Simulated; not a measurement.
**A free layer of ZrSeS**

The task, for ZrSeS: take one layer out and relax it, get the exfoliation energy, then compute the sheet's bands, levels and charges.

Computed with an electronic-structure code (DFT PBE+D3(BJ), scalar-relativistic, plane waves, PAW, unless a step's input says otherwise).

6 further runs of the same task are left out: 2 that didn't finish, 4 set aside as unsound or not needed.

**1. The structure to begin with**

It takes space group P3m1 (No. 156, trigonal). The conventional cell has a = 3.687 Å, b = 3.687 Å, c = 5.886 Å, α = 90.00°, β = 90.00°, γ = 120.00°. Zr (site symmetry 3m) is surrounded by 3 S at 2.55 Å and 3 Se at 2.69 Å. Se (site symmetry 3m) is surrounded by 3 Zr at 2.69 Å. S (site symmetry 3m) has 3 Zr at 2.55 Å as nearest neighbours.

Coordinates:

```
Zr Se S
1.0
     3.68651    0.00000    0.00000
    -1.84326    3.19261    0.00000
     0.00000    0.00000    5.88644
Zr Se S
1 1 1
Direct
  0.66667 0.33333 0.01358
  0.33333 0.66667 0.73389
  0.00000 0.00000 0.25253
```

It goes back to an entry of the Materials Project, which need not be the stable form.

This cell was relaxed beforehand with the same method: volume 23.09 Å³/atom, gap on the mesh 0.42 eV.

**2. The single layer**

One layer of the relaxed bulk, put into vacuum. Its planes from the bottom up:

```csv
plane,atoms per cell,height over the lowest (Å)
1,Se,0.00
2,Zr,1.65
3,S,3.05
```

**3. A first look at the start**

Along c the cell is not periodic, so the sheet has no images above or below.

input.yaml reads:

```yaml
crystal:
  lattice:
    - [3.6865127236, 0.0, 0.0]
    - [-1.8432563618, 3.19261367, 0.0]
    - [0.0, 0.0, 32.1059203456]
  atoms:
    - { symbol: Se, position: [0.3333333333, 0.6666666667, 0.4524548722] }
    - { symbol: Zr, position: [0.6666666667, 0.3333333333, 0.5037341458] }
    - { symbol: S, position: [0.0, 0.0, 0.5475451278] }
  periodic: [true, true, false]
basis:
  ecutwfc: 420
kpoints:
  mp_grid: { grid: [6, 6, 1] }
hamiltonian:
  xc: pbe
  dispersion: d3bj
scf:
  occupations: { method: gaussian, width: 0.1 }
output:
  forces: true
  stress: true
  eigenvalues: true
```

On the command line:

```
$ dft run input.yaml --threads 1 --pin off --max-ram 3072MiB --backend cpu --events-out ev --progress --plain --runs-dir out
```

The log of the run, cut to the lines that bear on the results:

```text
[...]
SCF converged after 7 iterations
Free energy (F): -10560.110935 eV
[...]
E sigma→0 (E₀):  -10560.110934 eV
Entropy (-TS):   -0.000002 eV (-0.001 meV/atom)
Fermi energy:    -5.466391 eV
[...]
--- Forces (eV/Å), atoms counted from 1 ---
  atom   1  Se     0.00000000     0.00000000    -0.04686420
  atom   2  Zr     0.00000000    -0.00000000     0.02603138
  atom   3  S      0.00000000    -0.00000000     0.02073080
[...]
--- 2D stress c σ (N/m, compression-positive) ---
        0.591519       0.000000       0.000000
        0.000000       0.591519       0.000000
        0.000000       0.000000       0.000000
  P = ½ c Tr σ = 0.5915 N/m
--- Band table (eV; the first three rows and the last of 7) ---
  k-point 0: bands = ["-55.0439", "-52.3678", "-52.3678", "-52.3609", "-52.3609", "-52.3572", "-33.1088", "-32.9681", "-32.9681", "-18.7045", "-17.6867", "-9.9480", "-8.6275", "-8.6275", "-7.0253", "-5.7522", "-5.7522", "-4.5277", "-4.5277", "-3.8037", "-1.0347"]
[...]
```

Wall time 3.5 s (1 thread of an x86-64 CPU, shared host); peak memory 0.52 GiB.

Read from this run: gap on the mesh 0.58 eV (a mesh can miss band crossings, so it may be none).

Largest force 0.05 eV/Å, gap on this mesh 0.58 eV. The next run takes a mesh of 12×12×1.

(Part 1 of 3 ends here.)
